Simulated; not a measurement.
**GeI: from a guess to a relaxed structure**

Aim: relax a trial structure of GeI and see where it ends.

Method: DFT PBE, scalar-relativistic, plane waves, PAW.

## 1. Starting point

It takes space group P-6m2 (No. 187, hexagonal). The conventional cell has a = 3.431 Å, b = 3.431 Å, c = 5.491 Å, α = 90.00°, β = 90.00°, γ = 120.00°. Around Ge (site symmetry -6m2) lie 6 I at 3.39 Å and 6 Ge at 3.43 Å. I (site symmetry -6m2) is surrounded by 6 Ge at 3.39 Å and 6 I at 3.43 Å.

Coordinates:

```
CELL_PARAMETERS angstrom
3.43118 0.00000 0.00000
-1.71559 2.97149 0.00000
0.00000 0.00000 5.49063
ATOMIC_POSITIONS crystal
Ge 0.00000 0.00000 0.50000
I 0.66667 0.33333 0.00000
```

A structure generator made this guess: species swapped into a database cell of AgAu (P-6m2, No. 187), with Ge on the Ag sites and I on the Au sites. Lengths come from tabulated atomic sizes and are only a guess.

## 2. Probe: one point on a coarse mesh

Input file input.yaml:

```yaml
crystal:
  lattice:
    - [3.43117551, 0.0, 0.0]
    - [-1.71558776, 2.97148516, 0.0]
    - [0.0, 0.0, 5.49062737]
  atoms:
    - { symbol: Ge, position: [0.0, 0.0, 0.5] }
    - { symbol: I, position: [0.66666667, 0.33333333, 0.0] }
basis:
  ecutwfc: 420
kpoints:
  mp_grid: { grid: [6, 6, 4] }
hamiltonian:
  xc: pbe
scf:
  occupations: { method: gaussian, width: 0.1 }
  lower_state_search: "off"
output:
  forces: true
  stress: true
  eigenvalues: true
```

Run with:

```sh
$ dft run input.yaml --threads 1 --pin off --max-ram 2048MiB --backend cpu --events-out ev --progress --plain --runs-dir out
```

What it wrote, cut to the lines that bear on the results:

```text
[...]
SCF converged after 8 iterations
Free energy (F): -11806.850256 eV
[...]
E sigma→0 (E₀):  -11806.843707 eV
Entropy (-TS):   -0.013098 eV (-6.549 meV/atom)
Fermi energy:    9.114144 eV
[...]
--- Forces (eV/Å), atoms counted from 1 ---
  atom   1  Ge     0.00000000     0.00000000     0.00000000
  atom   2  I      0.00000000    -0.00000000     0.00000000
[...]
--- Stress (GPa, compression-positive) ---
        3.572625      -0.000000       0.000000
       -0.000000       3.572625       0.000000
        0.000000       0.000000      -4.873120
  P = ⅓ Tr σ = 0.7574 GPa (7.574 kbar)
--- Band table (eV; the first three rows and the last of 21) ---
  k-point 0: bands = ["-36.4595", "-36.4312", "-36.4312", "-36.3740", "-36.3740", "-16.3206", "-16.2807", "-16.2807", "-16.2156", "-16.2156", "-5.4201", "0.0703", "3.4709", "9.6026", "9.6026", "12.6915", "13.5355", "13.5355", "15.7276", "18.2496"]
[...]
```

Wall time 2.2 s (1 thread of Intel Xeon Platinum 8259CL at 2.50GHz (Skylake/Cascade Lake), shared host); peak memory 0.39 GiB.

From the probe: pressure 0.8 GPa, largest force 0.00 eV/Å, gap on this mesh none (metal). The relaxation goes to the converged mesh at once.

## 3. Final relaxation

Edit input.yaml of step 2 so:

```diff
@@ -11,3 +11,3 @@
 kpoints:
-  mp_grid: { grid: [6, 6, 4] }
+  mp_grid: { grid: [18, 18, 10] }
 hamiltonian:
@@ -16,3 +16,2 @@
   occupations: { method: gaussian, width: 0.1 }
-  lower_state_search: "off"
 output:
@@ -21 +20,6 @@
   eigenvalues: true
+relax:
+  adjacent_minimum: "off"
+  f_tol: 0.01
+  max_steps: 80
+  cell: { stress_tol: 0.05 }
```

Run with:

```sh
$ dft run input.yaml --threads 1 --pin off --max-ram 2048MiB --backend cpu --events-out ev --progress --plain --runs-dir out
```

What it wrote:

```text
Warning: RAYON_NUM_THREADS=1 ignored (pool sized by the plan → 1); use --threads N
Engine: dft, x86_64-unknown-linux-gnu
Pseudopotentials: kind: paw
Pseudopotential: Ge, paw, valence charge 14, recommended cutoff 420 eV (normal), Ge.paw
Pseudopotential: I, paw, valence charge 17, recommended cutoff 420 eV (normal), I.paw
Functional definition: PBE
  parameter kappa = 0.804
  parameter beta = 0.06672455060314922
  exchange = pbe_x(kappa = kappa, mu = beta*pi^2/3)
  correlation = pbe_c(beta = beta)
Crystal: 2 atoms, lattice volume = 55.981 Å³
Basis set: ecut = 420 eV, 1087 PW (Γ), exchange–correlation on 48×48×80 points (8 copies of the dense FFT grid, shifted against one another)
Bands: 20, of which v1, the nominal top of the filled ones, is band 16 counted from 1 (15 counted from 0)
Symmetry: 12 space group operations
Space group: P-6m2 (ITA 187), of the structure as read, at distance tolerance 3.8e-5 Å
k-points: 222 of 3240 (time reversal used)
Non-local potential: Ge, projectors of the file, l = 0: 2, l = 1: 2, l = 2: 3, l = 3: 1
Non-local potential: I, projectors of the file, l = 0: 2, l = 1: 2, l = 2: 2, l = 3: 2
PAW form: soft (Blöchl's): semilocal exchange-correlation on the pseudo side does not see the compensation charge
PAW one-centre angular grid: Ge, 590 points (default); XC on 64 Gauss nodes
PAW one-centre angular grid: I, 590 points (default); XC on 64 Gauss nodes
Initial density: superposition of atomic densities (neutral atoms: chi_scale 0, normalization atom), corrected by the library's trained network
Initial wavefunctions: pseudopotential atomic-orbital guess
Functional: x = pbe(κ = 0.804, μ = 0.2195149727645171), c = pbe(β = 0.06672455060314922)
SCF iter   1: F=—  HF=-11806.814816 eV  |F-HF|=—  |Δ(HF+E_count)|=         —  Δρ=2.31e-3  dr2=1.23e-2  ethr=1.77e-3  ⟨swp⟩=5.9  Hψ=22090  notcnv=0
preconditioner: auto → Kerker (q_TF=auto, 2.472 Å⁻¹)  [metal: Δε(μ)=0.028 eV  Ē_g=9.742 eV  σ=0.100 eV  W_gap=0.15  n_scr=22 (ndim 8)  ℏωp=16.5 eV  f_vac=0.000  D(μ)=1.21/eV (n_scr^D=2)]
SCF iter   2: F=—  HF=-11806.812721 eV  |F-HF|=—  |Δ(HF+E_count)|=   2.09e-3  Δρ=1.48e-3  dr2=4.82e-3  ethr=3.97e-5  ⟨swp⟩=1.7  Hψ=6966  notcnv=0
SCF iter   3: F=—  HF=-11806.811891 eV  |F-HF|=—  |Δ(HF+E_count)|=   8.30e-4  Δρ=5.10e-4  dr2=4.51e-4  ethr=1.55e-5  ⟨swp⟩=1.8  Hψ=5697  notcnv=0
SCF iter   4: F=—  HF=-11806.811785 eV  |F-HF|=—  |Δ(HF+E_count)|=   1.06e-4  Δρ=2.24e-4  dr2=3.63e-5  ethr=1.45e-6  ⟨swp⟩=2.0  Hψ=5392  notcnv=0
SCF iter   5: F=—  HF=-11806.811783 eV  |F-HF|=—  |Δ(HF+E_count)|=   2.07e-6  Δρ=6.93e-5  dr2=2.80e-6  ethr=1.17e-7  ⟨swp⟩=2.6  Hψ=7864  notcnv=0
SCF iter   6: F=—  HF=-11806.811783 eV  |F-HF|=—  |Δ(HF+E_count)|=   3.51e-7  Δρ=2.32e-5  dr2=3.02e-7  ethr=9.04e-9  ⟨swp⟩=2.0  Hψ=7789  notcnv=0
SCF iter   7: F=-11806.811782 eV  HF=-11806.811782 eV  |F-HF|=8.10e-8  |Δ(HF+E_count)|=   1.64e-7  Δρ=9.95e-6  dr2=6.53e-8  ethr=3.23e-10  ⟨swp⟩=7.6  Hψ=21328  notcnv=0
SCF 1 converged in 7 iterations: F = -11806.811782 eV  dr2 = 6.53e-8
relax step   1: F+E_penalty+E_count = -11806.81178227 eV  Δ(F+E_penalty+E_count) = +0.000e0 eV  max|allowed force component| = 7.517e-18 eV/Å  Δτ_max = 0.0000 Å  P = +0.723 GPa  Ω = 55.981 Å³  (7 SCF iters, dr2 threshold 1.00e-7 eV, accepted)
Crystal: 2 atoms, lattice volume = 56.856 Å³
Basis set: ecut = 420 eV, 1103 PW (Γ), exchange–correlation on 48×48×80 points (8 copies of the dense FFT grid, shifted against one another)
Initial density: handed on by an earlier stage of this run
Initial wavefunctions: those handed on with the density
iter 1 solved again at ethr=2.81e-4 eV; its pass at ethr=3.10e-3 eV (dr2=8.72e-2 eV) is discarded
SCF iter   1: F=—  HF=-11806.980010 eV  |F-HF|=—  |Δ(HF+E_count)|=         —  Δρ=6.48e-3  dr2=8.62e-2  ethr=2.81e-4  ⟨swp⟩=1.7  Hψ=27230  notcnv=0
preconditioner: auto → Kerker (q_TF=auto, 2.466 Å⁻¹)  [metal: Δε(μ)=0.011 eV  Ē_g=9.706 eV  σ=0.100 eV  W_gap=0.06  n_scr=22 (ndim 8)  ℏωp=16.3 eV  f_vac=0.000  D(μ)=0.92/eV (n_scr^D=2)]
SCF iter   2: F=—  HF=-11806.968313 eV  |F-HF|=—  |Δ(HF+E_count)|=   1.17e-2  Δρ=3.58e-3  dr2=2.78e-2  ethr=2.78e-4  ⟨swp⟩=1.5  Hψ=4616  notcnv=0
SCF iter   3: F=—  HF=-11806.962765 eV  |F-HF|=—  |Δ(HF+E_count)|=   5.55e-3  Δρ=1.02e-3  dr2=1.09e-3  ethr=8.97e-5  ⟨swp⟩=1.6  Hψ=4966  notcnv=0
SCF iter   4: F=—  HF=-11806.962737 eV  |F-HF|=—  |Δ(HF+E_count)|=   2.87e-5  Δρ=5.69e-4  dr2=2.46e-4  ethr=3.50e-6  ⟨swp⟩=2.0  Hψ=6473  notcnv=0
SCF iter   5: F=—  HF=-11806.962620 eV  |F-HF|=—  |Δ(HF+E_count)|=   1.16e-4  Δρ=1.65e-4  dr2=3.47e-5  ethr=7.92e-7  ⟨swp⟩=2.0  Hψ=6599  notcnv=0
SCF iter   6: F=—  HF=-11806.962585 eV  |F-HF|=—  |Δ(HF+E_count)|=   3.56e-5  Δρ=6.53e-5  dr2=2.88e-6  ethr=1.12e-7  ⟨swp⟩=2.0  Hψ=6661  notcnv=0
SCF iter   7: F=—  HF=-11806.962587 eV  |F-HF|=—  |Δ(HF+E_count)|=   1.95e-6  Δρ=1.94e-5  dr2=2.45e-7  ethr=9.28e-9  ⟨swp⟩=2.4  Hψ=6697  notcnv=0
SCF iter   8: F=-11806.962587 eV  HF=-11806.962587 eV  |F-HF|=5.41e-9  |Δ(HF+E_count)|=   7.47e-8  Δρ=3.25e-6  dr2=1.36e-8  ethr=6.45e-10  ⟨swp⟩=5.8  Hψ=19161  notcnv=0
SCF 2 converged in 8 iterations: F = -11806.962587 eV  dr2 = 1.36e-8
relax step   2: F+E_penalty+E_count = -11806.96258679 eV  Δ(F+E_penalty+E_count) = -1.508e-1 eV  max|allowed force component| = 1.503e-17 eV/Å  Δτ_max = 0.0000 Å  P = +0.171 GPa  Ω = 56.856 Å³  energy of the carried Pulay correction = -1.206e-4 eV  (8 SCF iters, dr2 threshold 2.00e-7 eV, accepted)
Crystal: 2 atoms, lattice volume = 56.947 Å³
Basis set: ecut = 420 eV, 1121 PW (Γ), exchange–correlation on 48×48×80 points (8 copies of the dense FFT grid, shifted against one another)
iter 1 solved again at ethr=2.03e-5 eV; its pass at ethr=3.10e-3 eV (dr2=6.30e-3 eV) is discarded
SCF iter   1: F=—  HF=-11807.132028 eV  |F-HF|=—  |Δ(HF+E_count)|=         —  Δρ=2.68e-3  dr2=6.18e-3  ethr=2.03e-5  ⟨swp⟩=2.0  Hψ=29835  notcnv=0
preconditioner: auto → Kerker (q_TF=auto, 2.465 Å⁻¹)  [metal: Δε(μ)=0.011 eV  Ē_g=9.714 eV  σ=0.100 eV  W_gap=0.06  n_scr=20 (ndim 8)  ℏωp=16.3 eV  f_vac=0.000  D(μ)=1.10/eV (n_scr^D=2)]
SCF iter   2: F=—  HF=-11807.131325 eV  |F-HF|=—  |Δ(HF+E_count)|=   7.02e-4  Δρ=1.76e-3  dr2=3.16e-3  ethr=1.99e-5  ⟨swp⟩=1.0  Hψ=4440  notcnv=0
SCF iter   3: F=—  HF=-11807.130631 eV  |F-HF|=—  |Δ(HF+E_count)|=   6.95e-4  Δρ=3.72e-4  dr2=1.05e-4  ethr=1.02e-5  ⟨swp⟩=2.0  Hψ=5431  notcnv=0
SCF iter   4: F=—  HF=-11807.130619 eV  |F-HF|=—  |Δ(HF+E_count)|=   1.13e-5  Δρ=1.90e-4  dr2=2.64e-5  ethr=3.40e-7  ⟨swp⟩=2.0  Hψ=6221  notcnv=0
SCF iter   5: F=—  HF=-11807.130616 eV  |F-HF|=—  |Δ(HF+E_count)|=   3.56e-6  Δρ=4.96e-5  dr2=2.55e-6  ethr=8.52e-8  ⟨swp⟩=2.0  Hψ=6636  notcnv=0
SCF iter   6: F=—  HF=-11807.130616 eV  |F-HF|=—  |Δ(HF+E_count)|=   2.26e-7  Δρ=1.85e-5  dr2=2.63e-7  ethr=8.23e-9  ⟨swp⟩=2.0  Hψ=6779  notcnv=0
SCF iter   7: F=-11807.130616 eV  HF=-11807.130616 eV  |F-HF|=2.34e-9  |Δ(HF+E_count)|=   1.13e-7  Δρ=4.28e-6  dr2=1.63e-8  ethr=6.45e-10  ⟨swp⟩=6.2  Hψ=19157  notcnv=0
SCF 3 converged in 7 iterations: F = -11807.130616 eV  dr2 = 1.63e-8
relax step   3: F+E_penalty+E_count = -11807.13061607 eV  Δ(F+E_penalty+E_count) = -1.680e-1 eV  max|allowed force component| = 3.469e-17 eV/Å  Δτ_max = 0.0000 Å  P = +0.371 GPa  Ω = 56.947 Å³  energy of the carried Pulay correction = -1.316e-4 eV  (7 SCF iters, dr2 threshold 2.00e-7 eV, accepted)
[... from here on, the SCF cycles and remarks between the steps are left out ...]
relax step   4: F+E_penalty+E_count = -11807.22652529 eV  Δ(F+E_penalty+E_count) = -9.591e-2 eV  max|allowed force component| = 2.660e-17 eV/Å  Δτ_max = 0.0000 Å  P = +0.726 GPa  Ω = 56.736 Å³  energy of the carried Pulay correction = -1.009e-4 eV  (7 SCF iters, dr2 threshold 2.00e-7 eV, accepted)
relax step   5: F+E_penalty+E_count = -11807.24243675 eV  Δ(F+E_penalty+E_count) = -1.591e-2 eV  max|allowed force component| = 1.850e-17 eV/Å  Δτ_max = 0.0000 Å  P = -0.261 GPa  Ω = 58.529 Å³  energy of the carried Pulay correction = -3.451e-4 eV  (6 SCF iters, dr2 threshold 2.00e-7 eV, accepted)
relax step   6: F+E_penalty+E_count = -11807.24303371 eV  Δ(F+E_penalty+E_count) = -5.970e-4 eV  max|allowed force component| = 3.238e-17 eV/Å  Δτ_max = 0.0000 Å  P = -0.034 GPa  Ω = 58.220 Å³  energy of the carried Pulay correction = -3.033e-4 eV  (6 SCF iters, dr2 threshold 2.00e-7 eV, accepted)
relax step   7: F+E_penalty+E_count = -11807.24304891 eV  Δ(F+E_penalty+E_count) = -1.520e-5 eV  max|allowed force component| = 4.163e-17 eV/Å  Δτ_max = 0.0000 Å  P = -0.002 GPa  Ω = 58.178 Å³  energy of the carried Pulay correction = -2.976e-4 eV  (5 SCF iters, dr2 threshold 1.09e-8 eV, accepted)
relax step   8: F+E_penalty+E_count = -11807.24915504 eV  Δ(F+E_penalty+E_count) = -6.106e-3 eV  max|allowed force component| = 4.048e-17 eV/Å  Δτ_max = 0.0000 Å  P = +0.239 GPa  Ω = 58.178 Å³  stress off target by 3.57e-1 GPa  SCF on the basis re-selected at this cell (its energy is not comparable with the rows above)  (10 SCF iters)
relax step   9: F+E_penalty+E_count = -11807.24988409 eV  Δ(F+E_penalty+E_count) = -7.291e-4 eV  max|allowed force component| = 1.850e-17 eV/Å  Δτ_max = 0.0000 Å  P = +0.070 GPa  Ω = 58.567 Å³  energy of the carried Pulay correction = -5.020e-5 eV  (5 SCF iters, dr2 threshold 2.00e-7 eV, accepted)
relax step  10: F+E_penalty+E_count = -11807.24994205 eV  Δ(F+E_penalty+E_count) = -5.796e-5 eV  max|allowed force component| = 1.619e-17 eV/Å  Δτ_max = 0.0000 Å  P = +0.002 GPa  Ω = 58.730 Å³  energy of the carried Pulay correction = -7.229e-5 eV  (5 SCF iters, dr2 threshold 2.82e-8 eV, accepted)
iter 1 solved again at ethr=1.25e-7 eV; its pass at ethr=3.10e-3 eV (dr2=3.86e-5 eV) is discarded
SCF iter   1: F=—  HF=-11807.247987 eV  |F-HF|=—  |Δ(HF+E_count)|=         —  Δρ=4.86e-4  dr2=3.11e-6  ethr=1.25e-7  ⟨swp⟩=3.1  Hψ=35204  notcnv=0
preconditioner: auto → Kerker (q_TF=auto, 2.453 Å⁻¹)  [metal: Δε(μ)=0.008 eV  Ē_g=9.778 eV  σ=0.100 eV  W_gap=0.05  n_scr=20 (ndim 8)  ℏωp=16.1 eV  f_vac=0.000  D(μ)=1.61/eV (n_scr^D=8)]
SCF iter   2: F=—  HF=-11807.249499 eV  |F-HF|=—  |Δ(HF+E_count)|=   1.51e-3  Δρ=2.46e-4  dr2=7.41e-7  ethr=1.00e-8  ⟨swp⟩=2.0  Hψ=5536  notcnv=0
SCF iter   3: F=—  HF=-11807.250008 eV  |F-HF|=—  |Δ(HF+E_count)|=   5.10e-4  Δρ=1.03e-5  dr2=7.09e-9  ethr=2.39e-9  ⟨swp⟩=2.0  Hψ=5512  notcnv=0
SCF iter   4: F=—  HF=-11807.250009 eV  |F-HF|=—  |Δ(HF+E_count)|=   8.44e-7  Δρ=1.45e-6  dr2=2.24e-9  ethr=2.29e-11  ⟨swp⟩=2.2  Hψ=7435  notcnv=0
SCF iter   5: F=—  HF=-11807.250009 eV  |F-HF|=—  |Δ(HF+E_count)|=  4.00e-10  Δρ=8.63e-7  dr2=1.01e-9  ethr=7.22e-12  ⟨swp⟩=2.0  Hψ=5627  notcnv=0
SCF iter   6: F=—  HF=-11807.250009 eV  |F-HF|=—  |Δ(HF+E_count)|=  1.56e-10  Δρ=2.81e-7  dr2=1.07e-10  ethr=3.26e-12  ⟨swp⟩=2.0  Hψ=5743  notcnv=0
SCF iter   7: F=-11807.250009 eV  HF=-11807.250009 eV  |F-HF|=0.00e0  |Δ(HF+E_count)|=  5.46e-11  Δρ=8.87e-8  dr2=4.86e-12  ethr=1.00e-12  ⟨swp⟩=7.1  Hψ=22960  notcnv=0
SCF 11 converged in 7 iterations: F = -11807.250009 eV  dr2 = 4.86e-12
relax step  11: F+E_penalty+E_count = -11807.25000905 eV  Δ(F+E_penalty+E_count) = -6.700e-5 eV  max|allowed force component| = 2.718e-17 eV/Å  Δτ_max = 0.0000 Å  P = -0.001 GPa  Ω = 58.730 Å³  stress off target by 5.51e-3 GPa  SCF on the basis re-selected at this cell (its energy is not comparable with the rows above)  (7 SCF iters)
basis re-selected at this cell: Δ(F+E_penalty+E_count) = -6.700e-5 eV, ΔP = -0.003 GPa vs the last step (what re-selecting the basis moved, of the pressure what is left beyond the Pulay correction that the steps carried, after the strain that the cell walked since its last selection, with what the two solves' SCF thresholds leave and, on support functions, any second-order correction that the steps lacked; it is no measure of the basis error at this ecutwfc). This SCF's stress stands 5.51e-3 GPa from its target on what of the cell is left free (relax.cell.stress_tol is 5.00e-2 GPa) and its largest allowed force component is 2.72e-17 eV/Å (relax.f_tol is 1.00e-2 eV/Å): within both
SCF converged after 7 iterations
Free energy (F): -11807.250009 eV
Harris-Foulkes:  -11807.250009 eV  (|F-HF|=0.00e0)
Internal energy: -11807.241973 eV  (E = F + TS)
E sigma→0 (E₀):  -11807.245991 eV
Entropy (-TS):   -0.008036 eV (-4.018 meV/atom)
Fermi energy:    8.717570 eV
--- Per-component energies (eV) ---
  E_band       = -509.408150
  E_kinetic    = 296.669597
  E_local      = -4119.467150  (includes V_loc(G=0)·N_el)
  E_nonlocal   = 320.963058
  E_hartree    = 1949.925753
  E_xc         = -202.552444
  E_vxc        = -191.489253  (∫ρ·V_xc dr)
  E_paw        = -6828.681617  (= ΣΔE_a)
  E_vpaw       = -715.936136  (= ΣTr[D̂ρ^β])
  E_aug_tail   = 0.000323  (compensation charges beyond the density's cutoff)
  E_ewald      = -3224.099493
  E_smearing   = -0.008036  (= −TS)
  E_closure    = 0.000000  (closes the sum)
  Σ components = -11807.250009   (vs F -11807.250009, Δ=0.00e0)
--- Forces (eV/Å), atoms counted from 1 ---
  atom   1  Ge    -0.00000000     0.00000000     0.00000000
  atom   2  I      0.00000000    -0.00000000     0.00000000
  max |Σ_I F_I| component: 3.82e-17 eV/Å
--- Stress (GPa, compression-positive) ---
        0.001606      -0.000000      -0.000000
       -0.000000       0.001606      -0.000000
       -0.000000      -0.000000      -0.005513
  P = ⅓ Tr σ = -0.0008 GPa (-0.008 kbar)
--- Band table (eV; the first three rows and the last of 222) ---
  k-point 0: bands = ["-37.2984", "-37.2738", "-37.2738", "-37.2091", "-37.2091", "-16.7074", "-16.6885", "-16.6885", "-16.6461", "-16.6461", "-5.8089", "1.0636", "3.7810", "6.8898", "6.8898", "11.1082", "11.1082", "12.5672", "12.7308", "15.4040"]
  k-point 1: bands = ["-37.2984", "-37.2738", "-37.2738", "-37.2091", "-37.2091", "-16.7072", "-16.6885", "-16.6885", "-16.6461", "-16.6461", "-5.7759", "0.7332", "4.1980", "6.9177", "6.9177", "11.0944", "11.0944", "12.3325", "12.8145", "15.5142"]
  k-point 2: bands = ["-37.2983", "-37.2739", "-37.2739", "-37.2091", "-37.2091", "-16.7069", "-16.6886", "-16.6886", "-16.6460", "-16.6460", "-5.6848", "0.0896", "5.0994", "6.9937", "6.9937", "11.0494", "11.0494", "11.6381", "13.2167", "15.7734"]
  k-point 221: bands = ["-37.2968", "-37.2745", "-37.2744", "-37.2076", "-37.2076", "-16.7021", "-16.6921", "-16.6911", "-16.6427", "-16.6421", "-4.4346", "1.0451", "3.4421", "3.6204", "4.4532", "6.9685", "12.1215", "12.2684", "17.0643", "18.5248"]
--- Relaxed structure (9 steps of the walk, 9 accepted, 2 SCFs on fresh bases) ---
  F+E_penalty+E_count = -11807.25000905 eV   max|allowed force component| = 2.718e-17 eV/Å   (the final SCF, on the basis selected at the relaxed cell)
  cell:  # Å, volume = 58.7299 Å³
    - [3.8537775226321664, 3.242299143363882e-9, 0.0]
    - [-1.9268887641239967, 3.3374692335117664, 0.0]
    - [0.0, 0.0, 4.566201031410166]
  atoms:
    - { symbol: Ge, position: [-9.251858607474687e-18, -1.8503717008154225e-17, 0.5] }
    - { symbol: I, position: [0.6666666666666665, 0.3333333333333333, 0.0] }
```

Run time: 3.9 min. Hardware: 1 thread of Intel Xeon Platinum 8259CL at 2.50GHz (Skylake/Cascade Lake), shared host; peak memory 0.63 GiB.

The steps of the relaxation:

```csv
step,energy from step 1 (eV/cell),largest force component (eV/Å),pressure (GPa),volume (Å³)
1,0.0000,0.0000,0.72,55.98
2,-0.1508,0.0000,0.17,56.86
3,-0.3188,0.0000,0.37,56.95
4,-0.4147,0.0000,0.73,56.74
5,-0.4307,0.0000,-0.26,58.53
6,-0.4313,0.0000,-0.03,58.22
7,-0.4313,0.0000,0.00,58.18
8,-0.4374,0.0000,0.24,58.18
9,-0.4381,0.0000,0.07,58.57
10,-0.4382,0.0000,0.00,58.73
11,-0.4382,0.0000,0.00,58.73
```

Step 1 is the start. Steps 8, 11 each repeat the geometry before them on a plane-wave basis chosen anew, so the energy can jump there without any move.

|  | before | after | change |
| --- | --- | --- | --- |
| a (Å) | 3.431 | 3.854 | +12.3 % |
| b (Å) | 3.431 | 3.854 | +12.3 % |
| c (Å) | 5.491 | 4.566 | -16.8 % |
| volume (Å³/atom) | 27.99 | 29.36 | +4.9 % |
| shortest distance (Å) | 3.385 | 3.188 | -5.8 % |
| space group (0.01 Å) | P-6m2 | P-6m2 | same |

Forces and stress were held to the start's 12 operations: a distortion of lower symmetry was not tested.

## 4. Outcome

| quantity | value |
| --- | --- |
| symmetry at the end (tolerance 0.05 Å) | space group P-6m2 (No. 187) |
| conventional cell | a = 3.854 Å, b = 3.854 Å, c = 4.566 Å, α = 90.00°, β = 90.00°, γ = 120.00° |
| volume | 29.36 Å³/atom |
| energy over the elements | +0.32 eV/atom |
| gap on the mesh | none (metal) |

What this shows: The space group P-6m2 (No. 187) is kept, and the volume per atom grows by 4.9 % from the first guess. The formation energy is positive, so the separate elements lie lower. No finished test with a distortion of lower symmetry is shown, so the end may be a saddle point. The runs treat I without spin-orbit coupling. The final runs have no spin polarisation, so no magnetic state was tried and one may lie lower.
